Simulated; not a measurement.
**CH₂GaNO: single points with varied inputs**

Aim: run CH₂GaNO under a spread of inputs, and see what each costs and gives.

Program: an electronic-structure code, Gaussian basis. Level of theory: the settings change from run to run. These are calculated values, not measurements.

## (1) The molecule

The structure was relaxed beforehand with PBE0-D4 in a triple-zeta def2 set.

SMILES `O=C=[N][GaH2]`, 6 atoms, charge 0, spin multiplicity 1.

Atoms are counted from 1 here; the program's logs count them from 0.

Bond lengths: O1–C2 1.169 Å, C2–N3 1.192 Å, N3–Ga4 1.829 Å, Ga4–H5 1.554 Å, Ga4–H6 1.554 Å. Angles: O1–C2–N3 179.9°, C2–N3–Ga4 179.2°, N3–Ga4–H5 115.1°, N3–Ga4–H6 115.1°, H5–Ga4–H6 129.8°.

## (2) B3LYP5/STO-3G

Set apart from the defaults: density fitting with cc-pVTZ-jkfit.

in.yaml

```yaml
crystal:
  periodic: [false, false, false]
  atoms:
    - {symbol: O, position_ang: [0.509722, -2.838111, 0.342536]}
    - {symbol: C, position_ang: [0.309427, -1.694422, 0.205920]}
    - {symbol: N, position_ang: [0.106554, -0.527675, 0.066674]}
    - {symbol: Ga, position_ang: [-0.227803, 1.257632, -0.152304]}
    - {symbol: H, position_ang: [-0.018906, 1.795781, -1.595319]}
    - {symbol: H, position_ang: [-0.678985, 2.006795, 1.132493]}
basis:
  gaussian: {orbitals: STO-3G, fitting: {mean_field: cc-pVTZ-jkfit}}
hamiltonian: {xc: {name: B3LYP5}}
output: {forces: true}
```

Started as:

```console
dft run in.yaml --threads 4 --pin off --events-out ev --progress --plain --max-ram 10444MiB
```

The log of the run, shortened:

```text
Functional definition: B3LYP5
  name "B3LYP5"
  cite "Stephens, Devlin, Chabalowski & Frisch, J. Phys. Chem. 98, 11623 (1994) doi:10.1021/j100096a001"
  cite "Becke, Phys. Rev. A 38, 3098 (1988) doi:10.1103/PhysRevA.38.3098"
  cite "Lee, Yang & Parr, Phys. Rev. B 37, 785 (1988) doi:10.1103/PhysRevB.37.785"
  cite "Vosko, Wilk & Nusair, Can. J. Phys. 58, 1200 (1980) doi:10.1139/p80-159"
[...]
504 factors; integrals over basis functions are off by at most 1.7e-2 eV
[...]
mean field -56301.32748500 eV, -2069.0356226635 hartree, gradient 1.6e-7 eV, S^2 0.000000; 6 other end points of the search recorded, 0 dependent functions left out
[...]
reference -56301.32763897 eV, -2069.0356283217 hartree; 27, 27 occupied and 8, 8 virtual orbitals, 504 factors
Total energy: -56301.32763897 eV, -2069.0356283217 hartree
Atom 0 at     0.509722    -2.838111     0.342536 Å, force     1.189613    -6.768340     0.810194 eV/Å
Atom 1 at     0.309427    -1.694422     0.205920 Å, force    -0.309520     1.694172    -0.205634 eV/Å
Atom 2 at     0.106554    -0.527675     0.066674 Å, force    -2.039373    11.249526    -1.362787 eV/Å
Atom 3 at    -0.227803     1.257632    -0.152304 Å, force     0.590461    -3.131773     0.385125 eV/Å
Atom 4 at    -0.018906     1.795781    -1.595319 Å, force    -0.355774    -1.317144     2.832149 eV/Å
Atom 5 at    -0.678985     2.006795     1.132493 Å, force     0.924593    -1.726441    -2.459048 eV/Å
Dipole moment:    -0.036605     0.191906    -0.023647 e Å
```

Run time: 1.1 s. Hardware: 4 threads of Arm Neoverse V1, shared host.

Largest force 11.514 eV/Å, dipole 0.95 D.

## (3) SVWN5/aug-cc-pVTZ

This run has high accuracy.

in.yaml: that of step 2 with these lines changed.

```diff
@@ -10,4 +10,5 @@
 basis:
-  gaussian: {orbitals: STO-3G, fitting: {mean_field: cc-pVTZ-jkfit}}
-hamiltonian: {xc: {name: B3LYP5}}
+  gaussian: {orbitals: aug-cc-pVTZ}
+hamiltonian: {xc: {name: SVWN5}}
+accuracy: high
 output: {forces: true}
```

The command is unchanged.

The log of the run, shortened:

```text
Functional definition: SVWN5
  name "SVWN5"
  cite "Dirac, Proc. Camb. Phil. Soc. 26, 376 (1930) doi:10.1017/S0305004100016108"
  cite "Slater, Phys. Rev. 81, 385 (1951) doi:10.1103/PhysRev.81.385"
  cite "Vosko, Wilk & Nusair, Can. J. Phys. 58, 1200 (1980) doi:10.1139/p80-159"
[...]
3527 factors; integrals over basis functions are off by at most 4.2e-9 eV
[...]
mean field -56869.75472755 eV, -2089.9249385333 hartree, gradient 3.0e-8 eV, S^2 0.000000; 0 other end points of the search recorded, 0 dependent functions left out
[...]
reference -56869.75473441 eV, -2089.9249387852 hartree; 27, 27 occupied and 216, 216 virtual orbitals, 3527 factors
Total energy: -56869.75473441 eV, -2089.9249387852 hartree
Atom 0 at     0.509722    -2.838111     0.342536 Å, force     0.096047    -0.554219     0.066737 eV/Å
Atom 1 at     0.309427    -1.694422     0.205920 Å, force    -0.003558     0.038614    -0.005195 eV/Å
Atom 2 at     0.106554    -0.527675     0.066674 Å, force    -0.169801     0.930211    -0.112354 eV/Å
Atom 3 at    -0.227803     1.257632    -0.152304 Å, force     0.040085    -0.239487     0.028177 eV/Å
Atom 4 at    -0.018906     1.795781    -1.595319 Å, force    -0.003195    -0.080597     0.101453 eV/Å
Atom 5 at    -0.678985     2.006795     1.132493 Å, force     0.040422    -0.094523    -0.078817 eV/Å
Dipole moment:    -0.109861     0.602722    -0.073120 e Å
```

Run time: 14 s. Hardware: 4 threads of Arm Neoverse V1, shared host; peak memory 1.3 GiB.

Largest force 0.952 eV/Å, dipole 2.96 D.

## (4) RPBE/def2-mTZVPP

This run has unrestricted orbitals.

in.yaml: that of step 3 with these lines changed.

```diff
@@ -10,5 +10,5 @@
 basis:
-  gaussian: {orbitals: aug-cc-pVTZ}
-hamiltonian: {xc: {name: SVWN5}}
-accuracy: high
+  gaussian: {orbitals: def2-mTZVPP}
+magnetization: {spin_polarized: true, initial_magnetization: 0}
+hamiltonian: {xc: {name: RPBE}}
 output: {forces: true}
```

Launched as before.

The log of the run, shortened:

```text
Functional definition: RPBE
  name "RPBE"
  cite "Hammer, Hansen & Nørskov, Phys. Rev. B 59, 7413 (1999) doi:10.1103/PhysRevB.59.7413"
  cite "Perdew, Burke & Ernzerhof, Phys. Rev. Lett. 77, 3865 (1996) doi:10.1103/PhysRevLett.77.3865"
[...]
980 factors; their error is unknown
[...]
mean field -56984.50864320 eV, -2094.1420671503 hartree, gradient 3.0e-5 eV, S^2 0.000000; 0 other end points of the search recorded, 0 dependent functions left out
[...]
reference -56984.50868342 eV, -2094.1420686283 hartree; 27, 27 occupied and 86, 86 virtual orbitals, 980 factors
Total energy: -56984.50868342 eV, -2094.1420686283 hartree
Atom 0 at     0.509722    -2.838111     0.342536 Å, force     0.330143    -1.890011     0.226364 eV/Å
Atom 1 at     0.309427    -1.694422     0.205920 Å, force    -0.041758     0.242855    -0.030008 eV/Å
Atom 2 at     0.106554    -0.527675     0.066674 Å, force    -0.176482     1.054179    -0.123458 eV/Å
Atom 3 at    -0.227803     1.257632    -0.152304 Å, force    -0.089809     0.452137    -0.056745 eV/Å
Atom 4 at    -0.018906     1.795781    -1.595319 Å, force     0.031040     0.056957    -0.181994 eV/Å
Atom 5 at    -0.678985     2.006795     1.132493 Å, force    -0.053134     0.083883     0.165841 eV/Å
Dipole moment:    -0.108584     0.596498    -0.072332 e Å
```

Run time: 1.4 s. Hardware: 4 threads of Arm Neoverse V1, shared host.

Largest force 1.932 eV/Å, dipole 2.93 D, ⟨S²⟩ 0.000.

## (5) r2SCAN/STO-3G

This run has density fitting with def2-universal-jkfit, D4 dispersion.

in.yaml: that of step 4 with these lines changed.

```diff
@@ -10,5 +10,4 @@
 basis:
-  gaussian: {orbitals: def2-mTZVPP}
-magnetization: {spin_polarized: true, initial_magnetization: 0}
-hamiltonian: {xc: {name: RPBE}}
+  gaussian: {orbitals: STO-3G, fitting: {mean_field: def2-universal-jkfit}}
+hamiltonian: {xc: {name: r2SCAN}, dispersion: d4}
 output: {forces: true}
```

Same command.

The log of the run, shortened:

```text
Functional definition: r2SCAN
  name "r2SCAN"
  cite "Furness, Kaplan, Ning, Perdew & Sun, J. Phys. Chem. Lett. 11, 8208 (2020) doi:10.1021/acs.jpclett.0c02405"
  cite "Furness, Kaplan, Ning, Perdew & Sun, J. Phys. Chem. Lett. 11, 9248 (2020) doi:10.1021/acs.jpclett.0c03077"
  parent r2scan
[...]
531 factors; integrals over basis functions are off by at most 1.6e-2 eV
[...]
mean field -56308.33968823 eV, -2069.2933163790 hartree, gradient 3.0e-6 eV, S^2 0.000000; 7 other end points of the search recorded, 0 dependent functions left out
[...]
reference -56308.33969316 eV, -2069.2933165602 hartree; 27, 27 occupied and 8, 8 virtual orbitals, 531 factors
Total energy: -56308.36519757 eV, -2069.2942538300 hartree
Atom 0 at     0.509722    -2.838111     0.342536 Å, force     1.226650    -6.998467     0.836857 eV/Å
Atom 1 at     0.309427    -1.694422     0.205920 Å, force    -0.290610     1.639434    -0.196697 eV/Å
Atom 2 at     0.106554    -0.527675     0.066674 Å, force    -2.110590    11.617934    -1.408546 eV/Å
Atom 3 at    -0.227803     1.257632    -0.152304 Å, force     0.616620    -3.309683     0.405202 eV/Å
Atom 4 at    -0.018906     1.795781    -1.595319 Å, force    -0.332065    -1.279282     2.706714 eV/Å
Atom 5 at    -0.678985     2.006795     1.132493 Å, force     0.889994    -1.669936    -2.343529 eV/Å
Dipole moment:    -0.027757     0.150033    -0.018275 e Å
```

Run time: 1.9 s. Hardware: 4 threads of Arm Neoverse V1, shared host.

Largest force 11.892 eV/Å, dipole 0.74 D.

## (6) revPBE0/x2c-TZVPPall

Set apart from the defaults: multiplicity 3, relativity set to scalar.

in.yaml: that of step 5 with these lines changed.

```diff
@@ -10,4 +10,5 @@
 basis:
-  gaussian: {orbitals: STO-3G, fitting: {mean_field: def2-universal-jkfit}}
-hamiltonian: {xc: {name: r2SCAN}, dispersion: d4}
+  gaussian: {orbitals: x2c-TZVPPall}
+magnetization: {spin_polarized: true, initial_magnetization: 2}
+hamiltonian: {xc: {name: revPBE0}, pseudopotentials: {relativity: scalar}}
 output: {forces: true}
```

Same command.

The log of the run, shortened:

```text
Functional definition: revPBE0
  name "revPBE0"
  cite "Zhang & Yang, Phys. Rev. Lett. 80, 890 (1998) doi:10.1103/PhysRevLett.80.890"
  cite "Adamo & Barone, J. Chem. Phys. 110, 6158 (1999) doi:10.1063/1.478522"
  cite "Perdew, Burke & Ernzerhof, Phys. Rev. Lett. 77, 3865 (1996) doi:10.1103/PhysRevLett.77.3865"
[...]
1009 factors; their error is unknown
[...]
mean field -57496.38939205 eV, -2112.9533377054 hartree, gradient 2.0e-5 eV, S^2 2.009860; 2 other end points of the search recorded, 0 dependent functions left out
[...]
reference -57496.38942945 eV, -2112.9533390799 hartree; 28, 26 occupied and 141, 143 virtual orbitals, 1009 factors
Total energy: -57496.38942945 eV, -2112.9533390799 hartree
Relativity: scalar
Atom 0 at     0.509722    -2.838111     0.342536 Å, force     0.095122    -0.532231     0.064726 eV/Å
Atom 1 at     0.309427    -1.694422     0.205920 Å, force     0.105864    -0.598813     0.070689 eV/Å
Atom 2 at     0.106554    -0.527675     0.066674 Å, force    -0.083766     0.489348    -0.057468 eV/Å
Atom 3 at    -0.227803     1.257632    -0.152304 Å, force    -0.090172     0.482001    -0.059083 eV/Å
Atom 4 at    -0.018906     1.795781    -1.595319 Å, force    -0.007037     0.077762    -0.036228 eV/Å
Atom 5 at    -0.678985     2.006795     1.132493 Å, force    -0.020010     0.081933     0.017364 eV/Å
Dipole moment:     0.006678    -0.039599     0.004733 e Å
```

It took 5.5 s on 4 threads of Arm Neoverse V1, shared host; peak memory 0.46 GiB.

Largest force 0.612 eV/Å, dipole 0.19 D, ⟨S²⟩ 2.010.

## (7) wB97M-V/def2-TZVPP

in.yaml: that of step 6 with these lines changed.

```diff
@@ -10,5 +10,3 @@
 basis:
-  gaussian: {orbitals: x2c-TZVPPall}
-magnetization: {spin_polarized: true, initial_magnetization: 2}
-hamiltonian: {xc: {name: revPBE0}, pseudopotentials: {relativity: scalar}}
-output: {forces: true}
+  gaussian: {orbitals: def2-TZVPP}
+hamiltonian: {xc: {name: wB97M-V}}
```

Launched as before.

The log of the run, shortened:

```text
Functional definition: wB97M-V
  name "wB97M-V"
  cite "Mardirossian & Head-Gordon, J. Chem. Phys. 144, 214110 (2016) doi:10.1063/1.4952647"
  cite "Becke, J. Chem. Phys. 107, 8554 (1997) doi:10.1063/1.475007"
  cite "Vydrov & Van Voorhis, J. Chem. Phys. 133, 244103 (2010) doi:10.1063/1.3521275"
  # Of w^i u^j: cxij and so on, Table III.
[...]
  gx(w, u) = 1 - cx + cx01*u + cx10*w
  gss(w, u) = css00 + css04*u^4 + css10*w + css20*w^2 + css43*w^4*u^3
  gos(w, u) = cos00 + cos10*w + (cos20 + cos21*u)*w^2 + (cos60 + cos61*u)*w^6
[...]
      + integral(e_c_pw_mod_opposite_spin*gos(b97_w_opposite, b97_u_opposite)) + vv10(b, c)
1007 factors; their error is unknown
217 factors; integrals over basis functions are off by at most 1.3e-5 eV
[...]
mean field -56982.69472575 eV, -2094.0754069135 hartree, gradient 7.6e-6 eV, S^2 0.000000; 0 other end points of the search recorded, 0 dependent functions left out
reference -56982.69477147 eV, -2094.0754085937 hartree; 27, 27 occupied and 142, 142 virtual orbitals, 1007 factors
Total energy: -56982.69477147 eV, -2094.0754085937 hartree
```

Run time: 4.7 s. Hardware: 4 threads of Arm Neoverse V1, shared host; peak memory 0.45 GiB.

## (8) wB97/6-31G*

Options: charge -1, multiplicity 2, restricted open-shell orbitals, finite nuclei.

in.yaml: that of step 7 with these lines changed.

```diff
@@ -10,3 +10,6 @@
 basis:
-  gaussian: {orbitals: def2-TZVPP}
-hamiltonian: {xc: {name: wB97M-V}}
+  gaussian: {orbitals: "6-31G*", nuclear_model: gaussian}
+total_charge: -1
+magnetization: {spin_polarized: false, initial_magnetization: 1}
+hamiltonian: {xc: {name: wB97}}
+output: {forces: true}
```

Same command.

The log of the run, shortened:

```text
Functional definition: wB97
  name "wB97"
  cite "Chai & Head-Gordon, J. Chem. Phys. 128, 084106 (2008) doi:10.1063/1.2834918"
  cite "Becke, J. Chem. Phys. 107, 8554 (1997) doi:10.1063/1.475007"
[...]
  # The coefficients of nought are those of the uniform gas.
[...]
      + integral(e_c_pw_opposite_spin*poly(b97_u_opposite, 1, cos1, cos2, cos3, cos4))
954 factors; their error is unknown
273 factors; integrals over basis functions are off by at most 1.3e-5 eV
[...]
mean field -56980.31815334 eV, -2093.9880694885 hartree, gradient 6.4e-5 eV, S^2 0.750000; 0 other end points of the search recorded, 0 dependent functions left out
[...]
reference -56980.31815056 eV, -2093.9880693863 hartree; 28, 27 occupied and 56, 57 virtual orbitals, 954 factors
Total energy: -56980.31815056 eV, -2093.9880693863 hartree
Atom 0 at     0.509722    -2.838111     0.342536 Å, force     0.569031    -3.241360     0.388388 eV/Å
Atom 1 at     0.309427    -1.694422     0.205920 Å, force    -0.621051     3.562933    -0.426568 eV/Å
Atom 2 at     0.106554    -0.527675     0.066674 Å, force     0.340686    -1.879089     0.228433 eV/Å
Atom 3 at    -0.227803     1.257632    -0.152304 Å, force    -0.270001     1.452588    -0.177712 eV/Å
Atom 4 at    -0.018906     1.795781    -1.595319 Å, force     0.016736     0.044123    -0.113992 eV/Å
Atom 5 at    -0.678985     2.006795     1.132493 Å, force    -0.035401     0.060805     0.101451 eV/Å
Dipole moment:     0.023592    -0.129591     0.015793 e Å
```

Wall time 3.8 s (4 threads of Arm Neoverse V1, shared host); peak memory 0.25 GiB.

Largest force 3.642 eV/Å.

## (9) B3LYP/ANO-RCC-VTZP

Options: atoms shaken by 0.15 Å, D3(BJ) dispersion, high accuracy.

in.yaml

```yaml
crystal:
  periodic: [false, false, false]
  atoms:
    - {symbol: O, position_ang: [0.491421, -2.710054, 0.365618]}
    - {symbol: C, position_ang: [0.338161, -1.753947, 0.047367]}
    - {symbol: N, position_ang: [0.169799, -0.607411, 0.362443]}
    - {symbol: Ga, position_ang: [-0.272556, 1.228909, -0.233923]}
    - {symbol: H, position_ang: [-0.113866, 1.647908, -1.593519]}
    - {symbol: H, position_ang: [-0.717094, 2.228359, 1.239998]}
basis:
  gaussian: {orbitals: ANO-RCC-VTZP}
hamiltonian: {xc: {name: B3LYP}, dispersion: d3bj}
accuracy: high
output: {forces: true}
```

Same command.

The log of the run, shortened:

```text
Functional definition: B3LYP
  name "B3LYP"
  cite "Stephens, Devlin, Chabalowski & Frisch, J. Phys. Chem. 98, 11623 (1994) doi:10.1021/j100096a001"
  cite "Becke, Phys. Rev. A 38, 3098 (1988) doi:10.1103/PhysRevA.38.3098"
  cite "Lee, Yang & Parr, Phys. Rev. B 37, 785 (1988) doi:10.1103/PhysRevB.37.785"
  cite "Vosko, Wilk & Nusair, Can. J. Phys. 58, 1200 (1980) doi:10.1139/p80-159"
[...]
2902 factors; integrals over basis functions are off by at most 4.4e-9 eV
[...]
mean field -57505.98982953 eV, -2113.3061472754 hartree, gradient 6.5e-8 eV, S^2 0.000000; 0 other end points of the search recorded, 0 dependent functions left out
[...]
reference -57505.98987209 eV, -2113.3061488394 hartree; 27, 27 occupied and 134, 134 virtual orbitals, 2902 factors
Total energy: -57506.16236081 eV, -2113.3124876831 hartree
Relativity: scalar
Atom 0 at     0.491421    -2.710054     0.365618 Å, force     4.047444   -25.530461     4.908922 eV/Å
Atom 1 at     0.338161    -1.753947     0.047367 Å, force    -3.397490    21.500111    -3.349493 eV/Å
Atom 2 at     0.169799    -0.607411     0.362443 Å, force    -1.193261     6.111885    -2.083704 eV/Å
Atom 3 at    -0.272556     1.228909    -0.233923 Å, force    -0.179379    -1.300349     4.470873 eV/Å
Atom 4 at    -0.113866     1.647908    -1.593519 Å, force     0.171515     0.544973    -1.987452 eV/Å
Atom 5 at    -0.717094     2.228359     1.239998 Å, force     0.551171    -1.326159    -1.959146 eV/Å
Dipole moment:    -0.086972     0.350085    -0.405357 e Å
```

Run time: 98 s. Hardware: 4 threads of Arm Neoverse V1, shared host; peak memory 0.88 GiB.

Largest force 26.311 eV/Å, dipole 2.61 D.

## (10) PBE0/aug-pcseg-2

Options: density fitting with def2-universal-jkfit, D3(BJ) with three-body dispersion, high accuracy.

in.yaml

```yaml
crystal:
  periodic: [false, false, false]
  atoms:
    - {symbol: O, position_ang: [0.509722, -2.838111, 0.342536]}
    - {symbol: C, position_ang: [0.309427, -1.694422, 0.205920]}
    - {symbol: N, position_ang: [0.106554, -0.527675, 0.066674]}
    - {symbol: Ga, position_ang: [-0.227803, 1.257632, -0.152304]}
    - {symbol: H, position_ang: [-0.018906, 1.795781, -1.595319]}
    - {symbol: H, position_ang: [-0.678985, 2.006795, 1.132493]}
basis:
  gaussian: {orbitals: aug-pcseg-2, fitting: {mean_field: def2-universal-jkfit}}
hamiltonian: {xc: {name: PBE0}, dispersion: d3bjatm}
accuracy: high
output: {forces: true}
```

Same command.

The log of the run, shortened:

```text
Functional definition: PBE0
  name "PBE0"
  cite "Adamo & Barone, J. Chem. Phys. 110, 6158 (1999) doi:10.1063/1.478522"
  cite "Perdew, Burke & Ernzerhof, Phys. Rev. Lett. 77, 3865 (1996) doi:10.1103/PhysRevLett.77.3865"
  parent pbe
[...]
531 factors; integrals over basis functions are off by at most 1.3e0 eV
[...]
mean field -56975.81135002 eV, -2093.8224475213 hartree, gradient 2.0e-8 eV, S^2 0.000000; 0 other end points of the search recorded, 0 dependent functions left out
[...]
reference -56975.81135485 eV, -2093.8224476987 hartree; 27, 27 occupied and 216, 216 virtual orbitals, 531 factors
Total energy: -56975.89302008 eV, -2093.8254488406 hartree
Atom 0 at     0.509722    -2.838111     0.342536 Å, force    -0.000557    -0.002708     0.000918 eV/Å
Atom 1 at     0.309427    -1.694422     0.205920 Å, force    -0.004795     0.044413    -0.006180 eV/Å
Atom 2 at     0.106554    -0.527675     0.066674 Å, force     0.004298    -0.031341     0.004170 eV/Å
Atom 3 at    -0.227803     1.257632    -0.152304 Å, force    -0.013970     0.047881    -0.007139 eV/Å
Atom 4 at    -0.018906     1.795781    -1.595319 Å, force    -0.004852    -0.025177     0.055222 eV/Å
Atom 5 at    -0.678985     2.006795     1.132493 Å, force     0.019877    -0.033068    -0.046991 eV/Å
Dipole moment:    -0.116338     0.638966    -0.077480 e Å
```

Run time: 6 s. Hardware: 4 threads of Arm Neoverse V1, shared host; peak memory 0.4 GiB.

Largest force 0.061 eV/Å, dipole 3.14 D.

## (11) All runs side by side

```csv
level,charge,multiplicity,geometry,functions,energy (eV),time
B3LYP5/STO-3G,0,1,relaxed,35,-56301.328,1.1 s
SVWN5/aug-cc-pVTZ,0,1,relaxed,243,-56869.755,14 s
RPBE/def2-mTZVPP,0,1,relaxed,113,-56984.509,1.4 s
r2SCAN/STO-3G,0,1,relaxed,35,-56308.365,1.9 s
revPBE0/x2c-TZVPPall,0,3,relaxed,169,-57496.389,5.5 s
wB97M-V/def2-TZVPP,0,1,relaxed,169,-56982.695,4.7 s
wB97/6-31G*,-1,2,relaxed,84,-56980.318,3.8 s
B3LYP/ANO-RCC-VTZP,0,1,shaken,161,-57506.162,98 s
PBE0/aug-pcseg-2,0,1,relaxed,243,-56975.893,6 s
```

## (12) Results

| quantity | value |
| --- | --- |
| runs | 9 |
| quickest | B3LYP5/STO-3G, 1.1 s |
| slowest | B3LYP/ANO-RCC-VTZP, 98 s |
| spread of total energies, same state and geometry | 683.2 eV |
| dipole, same state and geometry | 0.74 to 3.14 D |

B3LYP/ANO-RCC-VTZP took 85 times as long as B3LYP5/STO-3G. The jobs differ in tasks and options as well as level. The totals spread over 683 eV; they can't be compared across methods or bases. At the PBE0-D4/def2-TZVP geometry and in the same state, runs without warnings or point charges leave forces up to 11.89 eV/Å (r2SCAN/STO-3G), against 26.3 eV/Å where the atoms were moved. At that geometry and state the dipole changes by 326 % between the lowest and highest value.
